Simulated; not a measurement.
# C2H5BFN: single points with varied inputs, part 2 of 2

Gaussian basis; the settings change from run to run. The steps go on from the part before.

## 7. B3LYP5/def2-SVP

Options: unrestricted orbitals, atoms shaken by 0.03 Å, finite nuclei, high accuracy.

Contents of in.yaml:

```yaml
crystal:
  periodic: [false, false, false]
  atoms:
    - {symbol: C, position_ang: [-0.982072, 0.960646, -0.007454]}
    - {symbol: C, position_ang: [-0.154794, -0.056838, -0.060214]}
    - {symbol: N, position_ang: [-0.449714, -1.346260, 0.204855]}
    - {symbol: B, position_ang: [1.352693, 0.311213, -0.259243]}
    - {symbol: F, position_ang: [2.268750, -0.630056, -0.164618]}
    - {symbol: H, position_ang: [-0.654643, 1.957872, -0.246472]}
    - {symbol: H, position_ang: [-2.077349, 0.816323, 0.156780]}
    - {symbol: H, position_ang: [0.313770, -1.960418, 0.414550]}
    - {symbol: H, position_ang: [-1.360442, -1.648391, 0.582288]}
    - {symbol: H, position_ang: [1.697695, 1.392794, -0.509122]}
basis:
  gaussian: {orbitals: def2-SVP, nuclear_model: gaussian}
magnetization: {spin_polarized: true, initial_magnetization: 0}
hamiltonian: {xc: {name: B3LYP5}}
accuracy: high
```

Run with:

```sh
$ dft run in.yaml --threads 2 --pin off --events-out ev --progress --plain --max-ram 4352MiB
```

Output (excerpt; [...] marks lines left out):

```text
Functional definition: B3LYP5
  name "B3LYP5"
  cite "Stephens, Devlin, Chabalowski & Frisch, J. Phys. Chem. 98, 11623 (1994) doi:10.1021/j100096a001"
  cite "Becke, Phys. Rev. A 38, 3098 (1988) doi:10.1103/PhysRevA.38.3098"
  cite "Lee, Yang & Parr, Phys. Rev. B 37, 785 (1988) doi:10.1103/PhysRevB.37.785"
  cite "Vosko, Wilk & Nusair, Can. J. Phys. 58, 1200 (1980) doi:10.1139/p80-159"
[...]
2291 factors; integrals over basis functions are off by at most 7.6e-9 eV
[...]
mean field -7030.49806524 eV, -258.3660384547 hartree, gradient 4.5e-8 eV, S^2 0.000000; 0 other end points of the search recorded, 0 dependent functions left out
reference -7030.49810420 eV, -258.3660398866 hartree; 19, 19 occupied and 76, 76 virtual orbitals, 2291 factors
Total energy: -7030.49810420 eV, -258.3660398866 hartree
```

Wall time 6 s (2 threads of Arm Neoverse V2, shared host); peak memory 0.51 GiB.

⟨S²⟩ 0.000.

## 8. PBE0/6-31G

Contents of in.yaml:

```yaml
crystal:
  periodic: [false, false, false]
  atoms:
    - {symbol: C, position_ang: [-1.006593, 0.963153, -0.032530]}
    - {symbol: C, position_ang: [-0.114633, -0.045557, -0.028459]}
    - {symbol: N, position_ang: [-0.429837, -1.373874, 0.160964]}
    - {symbol: B, position_ang: [1.360442, 0.338281, -0.287130]}
    - {symbol: F, position_ang: [2.296241, -0.604254, -0.214567]}
    - {symbol: H, position_ang: [-0.671749, 1.969557, -0.242887]}
    - {symbol: H, position_ang: [-2.066117, 0.819327, 0.159884]}
    - {symbol: H, position_ang: [0.323370, -1.980473, 0.435153]}
    - {symbol: H, position_ang: [-1.314475, -1.593673, 0.587150]}
    - {symbol: H, position_ang: [1.706351, 1.456314, -0.534478]}
basis:
  gaussian: {orbitals: 6-31G}
hamiltonian: {xc: {name: PBE0}}
```

Same command.

Output:

```text
Functional definition: PBE0
  name "PBE0"
  cite "Adamo & Barone, J. Chem. Phys. 110, 6158 (1999) doi:10.1063/1.478522"
  cite "Perdew, Burke & Ernzerhof, Phys. Rev. Lett. 77, 3865 (1996) doi:10.1103/PhysRevLett.77.3865"
  parent pbe
  parameter a = 0.25
  parameter kappa = 0.804
  parameter beta = 0.06672455060314922
  exchange = (1 - a)*pbe_x(kappa = kappa, mu = beta*pi^2/3) + a*exact_x
  correlation = pbe_c(beta = beta)
748 factors; integrals over basis functions are off by at most 2.5e-4 eV
mean field evaluation 1: about -7024.6160 eV, gradient 4.8e1 eV
mean field evaluation 2: about -7022.9881 eV, gradient 5.5e1 eV
mean field evaluation 4: about -7029.5621 eV, gradient 2.7e0 eV
mean field evaluation 8: about -7029.8021 eV, gradient 2.4e-1 eV
mean field evaluation 16: about -7029.8022 eV, gradient 1.6e-5 eV
mean field -7029.80221000 eV, -258.3404662463 hartree, gradient 1.6e-5 eV, S^2 0.000000; 0 other end points of the search recorded, 0 dependent functions left out
reference -7029.80222803 eV, -258.3404669090 hartree; 19, 19 occupied and 36, 36 virtual orbitals, 748 factors
Total energy: -7029.80222803 eV, -258.3404669090 hartree
```

Wall time 0.9 s (2 threads of Arm Neoverse V2, shared host).

## 9. B97/cc-pVDZ

This run has atoms shaken by 0.08 Å.

Contents of in.yaml:

```yaml
crystal:
  periodic: [false, false, false]
  atoms:
    - {symbol: C, position_ang: [-0.953475, 1.031417, 0.060925]}
    - {symbol: C, position_ang: [-0.204093, 0.061297, 0.030810]}
    - {symbol: N, position_ang: [-0.313086, -1.265551, 0.159288]}
    - {symbol: B, position_ang: [1.315753, 0.404200, -0.363367]}
    - {symbol: F, position_ang: [2.294010, -0.733173, -0.191809]}
    - {symbol: H, position_ang: [-0.691017, 2.081354, -0.232480]}
    - {symbol: H, position_ang: [-2.122292, 0.807271, 0.170301]}
    - {symbol: H, position_ang: [0.110539, -2.063633, 0.432836]}
    - {symbol: H, position_ang: [-1.334918, -1.517379, 0.512821]}
    - {symbol: H, position_ang: [1.606682, 1.461571, -0.595491]}
basis:
  gaussian: {orbitals: cc-pVDZ}
hamiltonian: {xc: {name: B97}}
output: {forces: true}
```

The command is unchanged.

Output (excerpt; [...] marks lines left out):

```text
Functional definition: B97
  name "B97"
  cite "Becke, J. Chem. Phys. 107, 8554 (1997) doi:10.1063/1.475007"
[...]
      + integral(e_c_pw_opposite_spin*poly(b97_u_opposite, cos0, cos1, cos2))
876 factors; integrals over basis functions are off by at most 1.2e-3 eV
[...]
mean field -7035.11863290 eV, -258.5358411842 hartree, gradient 4.6e-5 eV, S^2 0.000000; 0 other end points of the search recorded, 0 dependent functions left out
[...]
reference -7035.11865389 eV, -258.5358419557 hartree; 19, 19 occupied and 76, 76 virtual orbitals, 876 factors
Total energy: -7035.11865389 eV, -258.5358419557 hartree
Atom 0 at    -0.953475     1.031417     0.060925 Å, force    -9.512370     7.288835    -0.077233 eV/Å
Atom 1 at    -0.204093     0.061297     0.030810 Å, force    11.111770    -6.009634    -1.186079 eV/Å
Atom 2 at    -0.313086    -1.265551     0.159288 Å, force    -8.818117    -0.150868     0.500919 eV/Å
Atom 3 at     1.315753     0.404200    -0.363367 Å, force     0.597310    -4.814386     1.991842 eV/Å
Atom 4 at     2.294010    -0.733173    -0.191809 Å, force    -2.378450     3.300035    -0.772289 eV/Å
Atom 5 at    -0.691017     2.081354    -0.232480 Å, force    -0.072997    -1.003749     0.353919 eV/Å
Atom 6 at    -2.122292     0.807271     0.170301 Å, force     2.038709     0.832817     0.111285 eV/Å
Atom 7 at     0.110539    -2.063633     0.432836 Å, force     3.747829    -2.115292     0.964712 eV/Å
Atom 8 at    -1.334918    -1.517379     0.512821 Å, force     1.984432     0.638854    -1.096048 eV/Å
Atom 9 at     1.606682     1.461571    -0.595491 Å, force     1.301883     2.033387    -0.791027 eV/Å
Dipole moment:    -0.283415    -0.097222     0.082593 e Å
```

Wall time 3.5 s (2 threads of Arm Neoverse V2, shared host).

Largest force 12.688 eV/Å, dipole 1.49 D.

## 10. B2PLYP/def2-SVP

This run has unrestricted orbitals.

Contents of in.yaml:

```yaml
crystal:
  periodic: [false, false, false]
  atoms:
    - {symbol: C, position_ang: [-1.006593, 0.963153, -0.032530]}
    - {symbol: C, position_ang: [-0.114633, -0.045557, -0.028459]}
    - {symbol: N, position_ang: [-0.429837, -1.373874, 0.160964]}
    - {symbol: B, position_ang: [1.360442, 0.338281, -0.287130]}
    - {symbol: F, position_ang: [2.296241, -0.604254, -0.214567]}
    - {symbol: H, position_ang: [-0.671749, 1.969557, -0.242887]}
    - {symbol: H, position_ang: [-2.066117, 0.819327, 0.159884]}
    - {symbol: H, position_ang: [0.323370, -1.980473, 0.435153]}
    - {symbol: H, position_ang: [-1.314475, -1.593673, 0.587150]}
    - {symbol: H, position_ang: [1.706351, 1.456314, -0.534478]}
basis:
  gaussian: {orbitals: def2-SVP}
magnetization: {spin_polarized: true, initial_magnetization: 0}
hamiltonian: {xc: {name: B2PLYP}}
```

Launched as before.

Output (excerpt; [...] marks lines left out):

```text
Functional definition: B2PLYP
  name "B2PLYP"
  cite "Grimme, J. Chem. Phys. 124, 034108 (2006) doi:10.1063/1.2148954"
  cite "Becke, Phys. Rev. A 38, 3098 (1988) doi:10.1103/PhysRevA.38.3098"
  cite "Lee, Yang & Parr, Phys. Rev. B 37, 785 (1988) doi:10.1103/PhysRevB.37.785"
[...]
965 factors; integrals over basis functions are off by at most 1.4e-3 eV
[...]
mean field -7021.21887385 eV, -258.0250344610 hartree, gradient 5.2e-6 eV, S^2 0.000000; 2 other end points of the search recorded, 0 dependent functions left out
5 core orbitals not correlated: weight in the atoms' cores, before any rotation towards them, 1.000 or more for the frozen orbitals, at most 0.000 for the correlated occupied ones
reference -7021.21901601 eV, -258.0250396851 hartree; 14, 14 occupied and 76, 76 virtual orbitals, 965 factors
second order -23.17718680 eV of doubles, -0.00000000 eV of singles
Total energy: -7027.47685644 eV, -258.2550110794 hartree
```

It took 3 s on 2 threads of Arm Neoverse V2, shared host.

⟨S²⟩ 0.000.

## 11. The runs in one table

```csv
level,charge,multiplicity,geometry,functions,energy (eV),time
SPW92/cc-pVTZ-DK,0,1,relaxed,220,-6989.203,1.9 s
HSE06/aug-cc-pVDZ,0,1,shaken,160,-7031.871,4.1 s
PBE0/ANO-RCC-VTZP,0,1,relaxed,220,-7039.216,11 s
wB97/def2-mTZVPP,1,2,relaxed,130,-7032.262,8 s
wB97X/aug-cc-pVTZ,0,1,relaxed,345,-7040.559,22 s
B3LYP5/def2-SVP,0,1,shaken,95,-7030.498,6 s
PBE0/6-31G,0,1,relaxed,55,-7029.802,0.9 s
B97/cc-pVDZ,0,1,shaken,95,-7035.119,3.5 s
B2PLYP/def2-SVP,0,1,relaxed,95,-7027.477,3 s
```

## 12. What came out

The summary covers parts 1 to 2.

| quantity | value |
| --- | --- |
| runs | 9 |
| quickest | PBE0/6-31G, 0.9 s |
| slowest | wB97X/aug-cc-pVTZ, 22 s |
| spread of total energies, same state and geometry | 51.4 eV |
| dipole, same state and geometry | 1.58 to 1.82 D |

In words: Run time spans a factor of 24, from PBE0/6-31G to wB97X/aug-cc-pVTZ. The jobs differ in tasks and options as well as level. Total energies at one charge and spin differ by 51 eV between levels, so only differences within one level mean anything. At the PBE0-D4/def2-TZVP geometry and in the same state, runs without warnings or point charges leave forces up to 0.84 eV/Å (SPW92/cc-pVTZ-DK), against 12.7 eV/Å where the atoms were moved. At that geometry and state the dipole changes by 15 % between the lowest and highest value.
